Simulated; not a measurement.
# SiGeH (quartet): PBE, BLYP, r2SCAN, B97M-V, PBE0, B3LYP over vertical spin and charge gaps, def2-QZVPP

Aim: run SiGeH (quartet) with these functionals over vertical spin and charge gaps, and hold them against the top wave-function level at the same points.

The runs use an electronic-structure code, Gaussian basis; def2-QZVPP, all electrons in the functionals.

Plan: PBE, BLYP, r2SCAN, B97M-V, PBE0, B3LYP, at charge 0, quartet; charge 0, doublet; charge 0, sextet; charge 1, triplet; charge 1, quintet.

10 further runs of the same task are left out: 10 set aside as unsound or not needed.

**1. The geometry**

The geometry is a PBE0/def2-TZVP stationary point (not a proven minimum). No spin-orbit coupling is included. The filled d shell of Ge may be among the frozen orbitals whatever the setting's name suggests; the logs give the count.

3 atoms, charge 0, spin multiplicity 4.

Atoms are counted from 1 here; the program's logs count them from 0.

Bond lengths: Si1–Ge2 2.394 Å, Ge2–H3 1.592 Å. Angles: Si1–Ge2–H3 106.5°.

No dispersion term is added; B97M-V holds VV10 nonlocal correlation. B3LYP takes the VWN-RPA correlation.

The geometry shown and the zero of energy belong to the point charge 0, quartet. The yardstick, RCCSD(T), and other wave-function levels (R restricted, U unrestricted, valence and pair active spaces) come from earlier runs.

**2. PBE, charge 0, quartet**

in.yaml reads:

```yaml
crystal:
  periodic: [false, false, false]
  atoms:
    - {symbol: Si, position_ang: [0.000000, 0.040626, 1.737197]}
    - {symbol: Ge, position_ang: [0.000000, -0.036181, -0.655626]}
    - {symbol: H, position_ang: [0.000000, 1.475453, -1.156210]}
basis:
  gaussian: {orbitals: "def2-QZVPP.json"}
magnetization: {spin_polarized: true, initial_magnetization: 3}
hamiltonian: {xc: {name: PBE}}
output: {orbitals: {seedname: orbitals}}
```

Launch:

```sh
dft run in.yaml --threads 2 --pin off --events-out ev --progress --plain --max-ram 24576MiB --backend cuda --devices 0, --max-vram 18GiB
```

Log, shortened:

```text
Functional definition: PBE
  name "PBE"
  cite "Perdew, Burke & Ernzerhof, Phys. Rev. Lett. 77, 3865 (1996) doi:10.1103/PhysRevLett.77.3865"
  parent pbe
[...]
920 factors; their error is unknown
[...]
mean field -64397.81107734 eV, -2366.5759066882 hartree, gradient 5.3e-5 eV, S^2 3.753290; 5 other end points of the search recorded, 0 dependent functions left out
reference -64397.81111617 eV, -2366.5759081150 hartree; 25, 22 occupied and 164, 167 virtual orbitals, 920 factors
Total energy: -64397.81111617 eV, -2366.5759081150 hartree
```

Wall time 3.2 s (1 × H100 (card shared with other runs) with 2 threads of AMD EPYC 7R13, shared host); peak host memory 0.77 GiB.

From the report: ⟨S²⟩ of the determinant 3.753 (pure quartet: 3.75).

**3. PBE, charge 0, doublet**

in.yaml, as its differences from that of step 2:

```diff
@@ -8,3 +8,3 @@
   gaussian: {orbitals: "def2-QZVPP.json"}
-magnetization: {spin_polarized: true, initial_magnetization: 3}
+magnetization: {spin_polarized: true, initial_magnetization: 1}
 hamiltonian: {xc: {name: PBE}}
```

Launched as before.

Log, shortened:

```text
Functional definition: PBE
  name "PBE"
  cite "Perdew, Burke & Ernzerhof, Phys. Rev. Lett. 77, 3865 (1996) doi:10.1103/PhysRevLett.77.3865"
  parent pbe
[...]
920 factors; their error is unknown
[...]
mean field -64398.30290415 eV, -2366.5939809899 hartree, gradient 4.2e-6 eV, S^2 0.806264; 10 other end points of the search recorded, 0 dependent functions left out
reference -64398.30293957 eV, -2366.5939822917 hartree; 24, 23 occupied and 165, 166 virtual orbitals, 920 factors
Total energy: -64398.30293957 eV, -2366.5939822917 hartree
```

Run time: 8.5 s. Hardware: 1 × H100 (card shared with other runs) with 2 threads of AMD EPYC 7R13, shared host; peak host memory 0.79 GiB.

From the report: ⟨S²⟩ of the determinant 0.806 (pure doublet: 0.75).

From charge 0, quartet: -0.492 eV.

**4. PBE, charge 0, sextet**

in.yaml, as its differences from that of step 3:

```diff
@@ -8,3 +8,3 @@
   gaussian: {orbitals: "def2-QZVPP.json"}
-magnetization: {spin_polarized: true, initial_magnetization: 1}
+magnetization: {spin_polarized: true, initial_magnetization: 5}
 hamiltonian: {xc: {name: PBE}}
```

Same command.

Log, shortened:

```text
Functional definition: PBE
  name "PBE"
  cite "Perdew, Burke & Ernzerhof, Phys. Rev. Lett. 77, 3865 (1996) doi:10.1103/PhysRevLett.77.3865"
  parent pbe
[...]
920 factors; their error is unknown
[...]
mean field -64394.76912134 eV, -2366.4641168671 hartree, gradient 5.3e-5 eV, S^2 8.752508; 0 other end points of the search recorded, 0 dependent functions left out
reference -64394.76916161 eV, -2366.4641183468 hartree; 26, 21 occupied and 163, 168 virtual orbitals, 920 factors
Total energy: -64394.76916161 eV, -2366.4641183468 hartree
```

It took 3.2 s on 1 × H100 (card shared with other runs) with 2 threads of AMD EPYC 7R13, shared host; peak host memory 0.76 GiB.

From the report: ⟨S²⟩ of the determinant 8.753 (pure sextet: 8.75).

From charge 0, quartet: +3.042 eV.

**5. PBE, charge 1, triplet**

in.yaml, as its differences from that of step 4:

```diff
@@ -8,3 +8,4 @@
   gaussian: {orbitals: "def2-QZVPP.json"}
-magnetization: {spin_polarized: true, initial_magnetization: 5}
+total_charge: 1
+magnetization: {spin_polarized: true, initial_magnetization: 2}
 hamiltonian: {xc: {name: PBE}}
```

Launched as before.

Log, shortened:

```text
Functional definition: PBE
  name "PBE"
  cite "Perdew, Burke & Ernzerhof, Phys. Rev. Lett. 77, 3865 (1996) doi:10.1103/PhysRevLett.77.3865"
  parent pbe
[...]
920 factors; their error is unknown
[...]
mean field -64390.60585407 eV, -2366.3111196168 hartree, gradient 5.4e-5 eV, S^2 2.008970; 4 other end points of the search recorded, 0 dependent functions left out
reference -64390.60589753 eV, -2366.3111212138 hartree; 24, 22 occupied and 165, 167 virtual orbitals, 920 factors
Total energy: -64390.60589753 eV, -2366.3111212138 hartree
```

Run time: 4.7 s. Hardware: 1 × H100 (card shared with other runs) with 2 threads of AMD EPYC 7R13, shared host; peak host memory 0.76 GiB.

From the report: ⟨S²⟩ of the determinant 2.009 (pure triplet: 2.00).

From charge 0, quartet: +7.205 eV.

**6. PBE, charge 1, quintet**

in.yaml, as its differences from that of step 5:

```diff
@@ -9,3 +9,3 @@
 total_charge: 1
-magnetization: {spin_polarized: true, initial_magnetization: 2}
+magnetization: {spin_polarized: true, initial_magnetization: 4}
 hamiltonian: {xc: {name: PBE}}
```

Launched as before.

Log, shortened:

```text
Functional definition: PBE
  name "PBE"
  cite "Perdew, Burke & Ernzerhof, Phys. Rev. Lett. 77, 3865 (1996) doi:10.1103/PhysRevLett.77.3865"
  parent pbe
[...]
920 factors; their error is unknown
[...]
mean field -64388.31713300 eV, -2366.2270106690 hartree, gradient 5.0e-5 eV, S^2 6.003158; 3 other end points of the search recorded, 0 dependent functions left out
reference -64388.31717997 eV, -2366.2270123950 hartree; 25, 21 occupied and 164, 168 virtual orbitals, 920 factors
Total energy: -64388.31717997 eV, -2366.2270123950 hartree
```

It took 4.2 s on 1 × H100 (card shared with other runs) with 2 threads of AMD EPYC 7R13, shared host; peak host memory 0.77 GiB.

From the report: ⟨S²⟩ of the determinant 6.003 (pure quintet: 6.00).

From charge 0, quartet: +9.494 eV.

**7. BLYP, charge 0, quartet**

in.yaml, as its differences from that of step 6:

```diff
@@ -8,5 +8,3 @@
   gaussian: {orbitals: "def2-QZVPP.json"}
-total_charge: 1
-magnetization: {spin_polarized: true, initial_magnetization: 4}
-hamiltonian: {xc: {name: PBE}}
-output: {orbitals: {seedname: orbitals}}
+magnetization: {spin_polarized: true, initial_magnetization: 3}
+hamiltonian: {xc: {name: BLYP}}
```

The command is unchanged.

Log, shortened:

```text
Functional definition: BLYP
  name "BLYP"
  cite "Becke, Phys. Rev. A 38, 3098 (1988) doi:10.1103/PhysRevA.38.3098"
  cite "Lee, Yang & Parr, Phys. Rev. B 37, 785 (1988) doi:10.1103/PhysRevB.37.785"
[...]
920 factors; their error is unknown
[...]
mean field -64412.12647045 eV, -2367.1019876815 hartree, gradient 1.4e-5 eV, S^2 3.752464; 3 other end points of the search recorded, 0 dependent functions left out
reference -64412.12673909 eV, -2367.1019975538 hartree; 25, 22 occupied and 164, 167 virtual orbitals, 920 factors
Total energy: -64412.12673909 eV, -2367.1019975538 hartree
```

Wall time 7 s (1 × H100 (card shared with other runs) with 2 threads of AMD EPYC 7R13, shared host); peak host memory 0.76 GiB.

From the report: ⟨S²⟩ of the determinant 3.752 (pure quartet: 3.75).

**8. BLYP, charge 0, doublet**

in.yaml, as its differences from that of step 7:

```diff
@@ -8,3 +8,3 @@
   gaussian: {orbitals: "def2-QZVPP.json"}
-magnetization: {spin_polarized: true, initial_magnetization: 3}
+magnetization: {spin_polarized: true, initial_magnetization: 1}
 hamiltonian: {xc: {name: BLYP}}
```

The command is unchanged.

Log, shortened:

```text
Functional definition: BLYP
  name "BLYP"
  cite "Becke, Phys. Rev. A 38, 3098 (1988) doi:10.1103/PhysRevA.38.3098"
  cite "Lee, Yang & Parr, Phys. Rev. B 37, 785 (1988) doi:10.1103/PhysRevB.37.785"
[...]
920 factors; their error is unknown
[...]
mean field -64412.74598762 eV, -2367.1247545178 hartree, gradient 4.3e-6 eV, S^2 0.756158; 9 other end points of the search recorded, 0 dependent functions left out
reference -64412.74625240 eV, -2367.1247642483 hartree; 24, 23 occupied and 165, 166 virtual orbitals, 920 factors
Total energy: -64412.74625240 eV, -2367.1247642483 hartree
```

It took 9.5 s on 1 × H100 (card shared with other runs) with 2 threads of AMD EPYC 7R13, shared host; peak host memory 0.79 GiB.

From the report: ⟨S²⟩ of the determinant 0.756 (pure doublet: 0.75).

From charge 0, quartet: -0.620 eV.

**9. BLYP, charge 0, sextet**

in.yaml, as its differences from that of step 8:

```diff
@@ -8,3 +8,3 @@
   gaussian: {orbitals: "def2-QZVPP.json"}
-magnetization: {spin_polarized: true, initial_magnetization: 1}
+magnetization: {spin_polarized: true, initial_magnetization: 5}
 hamiltonian: {xc: {name: BLYP}}
```

Same command.

Log, shortened:

```text
Functional definition: BLYP
  name "BLYP"
  cite "Becke, Phys. Rev. A 38, 3098 (1988) doi:10.1103/PhysRevA.38.3098"
  cite "Lee, Yang & Parr, Phys. Rev. B 37, 785 (1988) doi:10.1103/PhysRevB.37.785"
[...]
920 factors; their error is unknown
[...]
mean field -64408.75908052 eV, -2366.9782383843 hartree, gradient 3.7e-5 eV, S^2 8.752494; 0 other end points of the search recorded, 0 dependent functions left out
reference -64408.75935352 eV, -2366.9782484166 hartree; 26, 21 occupied and 163, 168 virtual orbitals, 920 factors
Total energy: -64408.75935352 eV, -2366.9782484166 hartree
```

Run time: 7 s. Hardware: 1 × H100 (card shared with other runs) with 2 threads of AMD EPYC 7R13, shared host; peak host memory 0.76 GiB.

From the report: ⟨S²⟩ of the determinant 8.752 (pure sextet: 8.75).

From charge 0, quartet: +3.367 eV.

**10. BLYP, charge 1, triplet**

in.yaml, as its differences from that of step 9:

```diff
@@ -8,3 +8,4 @@
   gaussian: {orbitals: "def2-QZVPP.json"}
-magnetization: {spin_polarized: true, initial_magnetization: 5}
+total_charge: 1
+magnetization: {spin_polarized: true, initial_magnetization: 2}
 hamiltonian: {xc: {name: BLYP}}
```

Launched as before.

Log, shortened:

```text
Functional definition: BLYP
  name "BLYP"
  cite "Becke, Phys. Rev. A 38, 3098 (1988) doi:10.1103/PhysRevA.38.3098"
  cite "Lee, Yang & Parr, Phys. Rev. B 37, 785 (1988) doi:10.1103/PhysRevB.37.785"
[...]
920 factors; their error is unknown
[...]
mean field -64405.15830469 eV, -2366.8459123131 hartree, gradient 4.6e-5 eV, S^2 2.005714; 4 other end points of the search recorded, 0 dependent functions left out
reference -64405.15858820 eV, -2366.8459227319 hartree; 24, 22 occupied and 165, 167 virtual orbitals, 920 factors
Total energy: -64405.15858820 eV, -2366.8459227319 hartree
```

It took 6.5 s on 1 × H100 (card shared with other runs) with 2 threads of AMD EPYC 7R13, shared host; peak host memory 0.77 GiB.

From the report: ⟨S²⟩ of the determinant 2.006 (pure triplet: 2.00).

From charge 0, quartet: +6.968 eV.

**11. BLYP, charge 1, quintet**

in.yaml, as its differences from that of step 10:

```diff
@@ -9,3 +9,3 @@
 total_charge: 1
-magnetization: {spin_polarized: true, initial_magnetization: 2}
+magnetization: {spin_polarized: true, initial_magnetization: 4}
 hamiltonian: {xc: {name: BLYP}}
```

Launched as before.

Log, shortened:

```text
Functional definition: BLYP
  name "BLYP"
  cite "Becke, Phys. Rev. A 38, 3098 (1988) doi:10.1103/PhysRevA.38.3098"
  cite "Lee, Yang & Parr, Phys. Rev. B 37, 785 (1988) doi:10.1103/PhysRevB.37.785"
[...]
920 factors; their error is unknown
[...]
mean field -64402.63825078 eV, -2366.7533020399 hartree, gradient 1.7e-5 eV, S^2 6.003203; 3 other end points of the search recorded, 0 dependent functions left out
reference -64402.63853404 eV, -2366.7533124498 hartree; 25, 21 occupied and 164, 168 virtual orbitals, 920 factors
Total energy: -64402.63853404 eV, -2366.7533124498 hartree
```

Run time: 3.2 s. Hardware: 1 × H100 (card shared with other runs) with 2 threads of AMD EPYC 7R13, shared host; peak host memory 0.76 GiB.

From the report: ⟨S²⟩ of the determinant 6.003 (pure quintet: 6.00).

From charge 0, quartet: +9.488 eV.

**12. r2SCAN, charge 0, quartet**

in.yaml, as its differences from that of step 11:

```diff
@@ -8,4 +8,3 @@
   gaussian: {orbitals: "def2-QZVPP.json"}
-total_charge: 1
-magnetization: {spin_polarized: true, initial_magnetization: 4}
-hamiltonian: {xc: {name: BLYP}}
+magnetization: {spin_polarized: true, initial_magnetization: 3}
+hamiltonian: {xc: {name: r2SCAN}}
```

Same command.

Log, shortened:

```text
Functional definition: r2SCAN
  name "r2SCAN"
  cite "Furness, Kaplan, Ning, Perdew & Sun, J. Phys. Chem. Lett. 11, 8208 (2020) doi:10.1021/acs.jpclett.0c02405"
  cite "Furness, Kaplan, Ning, Perdew & Sun, J. Phys. Chem. Lett. 11, 9248 (2020) doi:10.1021/acs.jpclett.0c03077"
  parent r2scan
[...]
920 factors; their error is unknown
[...]
mean field -64409.17209811 eV, -2366.9934165008 hartree, gradient 1.2e-5 eV, S^2 3.758063; 5 other end points of the search recorded, 0 dependent functions left out
reference -64409.17211502 eV, -2366.9934171221 hartree; 25, 22 occupied and 164, 167 virtual orbitals, 920 factors
Total energy: -64409.17211502 eV, -2366.9934171221 hartree
```

Run time: 11 s. Hardware: 1 × H100 (card shared with other runs) with 2 threads of AMD EPYC 7R13, shared host; peak host memory 0.79 GiB.

From the report: ⟨S²⟩ of the determinant 3.758 (pure quartet: 3.75).

**13. r2SCAN, charge 0, doublet**

in.yaml, as its differences from that of step 12:

```diff
@@ -8,3 +8,3 @@
   gaussian: {orbitals: "def2-QZVPP.json"}
-magnetization: {spin_polarized: true, initial_magnetization: 3}
+magnetization: {spin_polarized: true, initial_magnetization: 1}
 hamiltonian: {xc: {name: r2SCAN}}
```

Same command.

Log, shortened:

```text
Functional definition: r2SCAN
  name "r2SCAN"
  cite "Furness, Kaplan, Ning, Perdew & Sun, J. Phys. Chem. Lett. 11, 8208 (2020) doi:10.1021/acs.jpclett.0c02405"
  cite "Furness, Kaplan, Ning, Perdew & Sun, J. Phys. Chem. Lett. 11, 9248 (2020) doi:10.1021/acs.jpclett.0c03077"
  parent r2scan
[...]
920 factors; their error is unknown
[...]
mean field -64409.58118820 eV, -2367.0084502841 hartree, gradient 4.2e-6 eV, S^2 1.082068; 15 other end points of the search recorded, 0 dependent functions left out
reference -64409.58120477 eV, -2367.0084508930 hartree; 24, 23 occupied and 165, 166 virtual orbitals, 920 factors
Total energy: -64409.58120477 eV, -2367.0084508930 hartree
```

Run time: 11 s. Hardware: 1 × H100 (card shared with other runs) with 2 threads of AMD EPYC 7R13, shared host; peak host memory 0.82 GiB.

From the report: ⟨S²⟩ of the determinant 1.082 (pure doublet: 0.75).

From charge 0, quartet: -0.409 eV.

**14. r2SCAN, charge 0, sextet**

in.yaml, as its differences from that of step 13:

```diff
@@ -8,3 +8,3 @@
   gaussian: {orbitals: "def2-QZVPP.json"}
-magnetization: {spin_polarized: true, initial_magnetization: 1}
+magnetization: {spin_polarized: true, initial_magnetization: 5}
 hamiltonian: {xc: {name: r2SCAN}}
```

The command is unchanged.

Log, shortened:

```text
Functional definition: r2SCAN
  name "r2SCAN"
  cite "Furness, Kaplan, Ning, Perdew & Sun, J. Phys. Chem. Lett. 11, 8208 (2020) doi:10.1021/acs.jpclett.0c02405"
  cite "Furness, Kaplan, Ning, Perdew & Sun, J. Phys. Chem. Lett. 11, 9248 (2020) doi:10.1021/acs.jpclett.0c03077"
  parent r2scan
[...]
920 factors; their error is unknown
[...]
mean field -64406.43513623 eV, -2366.8928350068 hartree, gradient 5.0e-5 eV, S^2 8.755408; 0 other end points of the search recorded, 0 dependent functions left out
reference -64406.43515310 eV, -2366.8928356267 hartree; 26, 21 occupied and 163, 168 virtual orbitals, 920 factors
Total energy: -64406.43515310 eV, -2366.8928356267 hartree
```

Run time: 4.7 s. Hardware: 1 × H100 (card shared with other runs) with 2 threads of AMD EPYC 7R13, shared host; peak host memory 0.79 GiB.

From the report: ⟨S²⟩ of the determinant 8.755 (pure sextet: 8.75).

From charge 0, quartet: +2.737 eV.

**15. r2SCAN, charge 1, triplet**

in.yaml, as its differences from that of step 14:

```diff
@@ -8,3 +8,4 @@
   gaussian: {orbitals: "def2-QZVPP.json"}
-magnetization: {spin_polarized: true, initial_magnetization: 5}
+total_charge: 1
+magnetization: {spin_polarized: true, initial_magnetization: 2}
 hamiltonian: {xc: {name: r2SCAN}}
```

The command is unchanged.

Log, shortened:

```text
Functional definition: r2SCAN
  name "r2SCAN"
  cite "Furness, Kaplan, Ning, Perdew & Sun, J. Phys. Chem. Lett. 11, 8208 (2020) doi:10.1021/acs.jpclett.0c02405"
  cite "Furness, Kaplan, Ning, Perdew & Sun, J. Phys. Chem. Lett. 11, 9248 (2020) doi:10.1021/acs.jpclett.0c03077"
  parent r2scan
[...]
920 factors; their error is unknown
[...]
mean field -64401.84638101 eV, -2366.7242013627 hartree, gradient 5.1e-5 eV, S^2 2.039330; 0 other end points of the search recorded, 0 dependent functions left out
reference -64401.84639936 eV, -2366.7242020372 hartree; 24, 22 occupied and 165, 167 virtual orbitals, 920 factors
Total energy: -64401.84639936 eV, -2366.7242020372 hartree
```

Wall time 3.8 s (1 × H100 (card shared with other runs) with 2 threads of AMD EPYC 7R13, shared host); peak host memory 0.79 GiB.

From the report: ⟨S²⟩ of the determinant 2.039 (pure triplet: 2.00).

From charge 0, quartet: +7.326 eV.

**16. r2SCAN, charge 1, quintet**

in.yaml, as its differences from that of step 15:

```diff
@@ -9,3 +9,3 @@
 total_charge: 1
-magnetization: {spin_polarized: true, initial_magnetization: 2}
+magnetization: {spin_polarized: true, initial_magnetization: 4}
 hamiltonian: {xc: {name: r2SCAN}}
```

Same command.

Log, shortened:

```text
Functional definition: r2SCAN
  name "r2SCAN"
  cite "Furness, Kaplan, Ning, Perdew & Sun, J. Phys. Chem. Lett. 11, 8208 (2020) doi:10.1021/acs.jpclett.0c02405"
  cite "Furness, Kaplan, Ning, Perdew & Sun, J. Phys. Chem. Lett. 11, 9248 (2020) doi:10.1021/acs.jpclett.0c03077"
  parent r2scan
[...]
920 factors; their error is unknown
[...]
mean field -64399.76642779 eV, -2366.6477644917 hartree, gradient 7.4e-5 eV, S^2 6.007562; 3 other end points of the search recorded, 0 dependent functions left out
reference -64399.76644679 eV, -2366.6477651901 hartree; 25, 21 occupied and 164, 168 virtual orbitals, 920 factors
Total energy: -64399.76644679 eV, -2366.6477651901 hartree
```

Wall time 5.5 s (1 × H100 (card shared with other runs) with 2 threads of AMD EPYC 7R13, shared host); peak host memory 0.79 GiB.

From the report: ⟨S²⟩ of the determinant 6.008 (pure quintet: 6.00).

From charge 0, quartet: +9.406 eV.

**17. B97M-V, charge 0, quartet**

in.yaml, as its differences from that of step 16:

```diff
@@ -8,4 +8,3 @@
   gaussian: {orbitals: "def2-QZVPP.json"}
-total_charge: 1
-magnetization: {spin_polarized: true, initial_magnetization: 4}
-hamiltonian: {xc: {name: r2SCAN}}
+magnetization: {spin_polarized: true, initial_magnetization: 3}
+hamiltonian: {xc: {name: B97M-V}}
```

Launched as before.

Log, shortened:

```text
Functional definition: B97M-V
  name "B97M-V"
  cite "Mardirossian & Head-Gordon, J. Chem. Phys. 142, 074111 (2015) doi:10.1063/1.4907719"
  cite "Becke, J. Chem. Phys. 107, 8554 (1997) doi:10.1063/1.475007"
  cite "Vydrov & Van Voorhis, J. Chem. Phys. 133, 244103 (2010) doi:10.1063/1.3521275"
  # Of w^i u^j: cxij and so on, Table III.
[...]
  gx(w, u) = cx00 + cx01*u + cx02*u^2 + (cx10 + cx11*u)*w
[...]
  gos(w, u) = cos00 + cos01*u + cos03*u^3 + cos10*w + cos32*w^3*u^2
[...]
      + integral(e_c_pw_mod_opposite_spin*gos(b97_w_opposite, b97_u_opposite)) + vv10(b, c)
920 factors; their error is unknown
[...]
mean field -64397.40494039 eV, -2366.5609814305 hartree, gradient 7.5e-5 eV, S^2 3.755219; 3 other end points of the search recorded, 0 dependent functions left out
reference -64397.40499511 eV, -2366.5609834416 hartree; 25, 22 occupied and 164, 167 virtual orbitals, 920 factors
Total energy: -64397.40499511 eV, -2366.5609834416 hartree
```

Run time: 12 s. Hardware: 1 × H100 (card shared with other runs) with 2 threads of AMD EPYC 7R13, shared host; peak host memory 0.85 GiB.

From the report: ⟨S²⟩ of the determinant 3.755 (pure quartet: 3.75).

**18. B97M-V, charge 0, doublet**

in.yaml, as its differences from that of step 17:

```diff
@@ -8,3 +8,3 @@
   gaussian: {orbitals: "def2-QZVPP.json"}
-magnetization: {spin_polarized: true, initial_magnetization: 3}
+magnetization: {spin_polarized: true, initial_magnetization: 1}
 hamiltonian: {xc: {name: B97M-V}}
```

The command is unchanged.

Log, shortened:

```text
Functional definition: B97M-V
  name "B97M-V"
  cite "Mardirossian & Head-Gordon, J. Chem. Phys. 142, 074111 (2015) doi:10.1063/1.4907719"
  cite "Becke, J. Chem. Phys. 107, 8554 (1997) doi:10.1063/1.475007"
  cite "Vydrov & Van Voorhis, J. Chem. Phys. 133, 244103 (2010) doi:10.1063/1.3521275"
  # Of w^i u^j: cxij and so on, Table III.
[...]
  gx(w, u) = cx00 + cx01*u + cx02*u^2 + (cx10 + cx11*u)*w
[...]
  gos(w, u) = cos00 + cos01*u + cos03*u^3 + cos10*w + cos32*w^3*u^2
[...]
      + integral(e_c_pw_mod_opposite_spin*gos(b97_w_opposite, b97_u_opposite)) + vv10(b, c)
920 factors; their error is unknown
[...]
mean field -64397.93091278 eV, -2366.5803105592 hartree, gradient 1.2e-5 eV, S^2 0.836812; 11 other end points of the search recorded, 0 dependent functions left out
reference -64397.93096390 eV, -2366.5803124378 hartree; 24, 23 occupied and 165, 166 virtual orbitals, 920 factors
Total energy: -64397.93096390 eV, -2366.5803124378 hartree
```

Wall time 12 s (1 × H100 (card shared with other runs) with 2 threads of AMD EPYC 7R13, shared host); peak host memory 0.88 GiB.

From the report: ⟨S²⟩ of the determinant 0.837 (pure doublet: 0.75).

From charge 0, quartet: -0.526 eV.

(Part 1 of 2 ends here.)
